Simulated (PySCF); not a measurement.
# Accurate constants of BeO, step by step

What constants does extrapolated CCSD(T) give for BeO, and what does each step add?

The runs use PySCF 2.14.0; CCSD(T) on RHF, no relativity in the base curves; scalar relativity is added as a correction.

### Step 1. Set-up

- molecule: BeO
- state: singlet, unpaired electrons none
- smaller basis: Be aug-cc-pVTZ, O aug-cc-pVTZ
- larger basis: Be aug-cc-pVQZ, O aug-cc-pVQZ
- frozen core orbitals: 2
- extrapolation: correlation as n⁻³ (n = 3, 4), Hartree–Fock as (n+1)·exp(−9√n)
- corrections: core–valence correlation, scalar relativity
- distances (Å): 1.1713, 1.2245, 1.2777, 1.3310, 1.3842, 1.4508, 1.5173
- masses (u): 9.0122, 15.9949
- dissociation limit: Be + O

Run with:

```console
> OMP_NUM_THREADS=4 python comp.py task.json out
```

### Step 2. Coupled cluster at each distance

**Question.** What will these runs give? Wanted: for each run, Re; ωe; ωexe; αe; De.

As calculated:

```tsv
level	Re (Å)	ωe (cm⁻¹)	ωexe (cm⁻¹)	αe (cm⁻¹)	De (eV)
CCSD(T)/aug-cc-pVTZ(-PP)	1.3456	1451.4	11.8	0.0191	4.337
CCSD(T)/aug-cc-pVQZ(-PP)	1.3387	1470.0	11.8	0.0190	4.500
HF/CBS	1.2908	1725.7	10.1	0.0156	1.715
MP2/CBS	1.3479	1412.5	11.9	0.0203	5.455
CCSD/CBS	1.3209	1574.6	10.7	0.0168	4.230
CCSD(T)/CBS	1.3357	1480.8	11.9	0.0190	4.600
CCSD(T)/CBS+CV	1.3319	1487.4	11.9	0.0190	4.643
CCSD(T)/CBS+CV+SR	1.3318	1486.6	11.9	0.0191	4.632
```

Differences from the measured constants:

```tsv
level	Re (mÅ)	ωe (%)
CCSD(T)/aug-cc-pVTZ(-PP)	+15	-2.4
CCSD(T)/aug-cc-pVQZ(-PP)	+8	-1.2
HF/CBS	-40	+16.0
MP2/CBS	+17	-5.0
CCSD/CBS	-10	+5.9
CCSD(T)/CBS	+5	-0.4
CCSD(T)/CBS+CV	+1	0.0
CCSD(T)/CBS+CV+SR	+1	0.0
```

The last step gives Re = 1.3318 Å, ωe = 1486.6 cm⁻¹ and De = 4.632 eV; the smaller basis alone is off from it by +13.8 mÅ and -0.30 eV. Near the minimum the mean field binds by 1.67 eV and correlation adds 2.93 eV of binding. Measured (Huber and Herzberg, Constants of Diatomic Molecules, 1979): Re = 1.3309 Å, ωe = 1487.32 cm⁻¹, so the last step misses by +0.9 mÅ and -0.7 cm⁻¹. T1 is 0.041, large enough to doubt a single reference. Spin–orbit coupling and excitations beyond (T) are left out.

**Sources of the measured values.**

Huber and Herzberg, Constants of Diatomic Molecules, 1979 reports, for the gas: bond length Re 1.3309 Å; harmonic wavenumber ωe 1487.32 cm⁻¹.
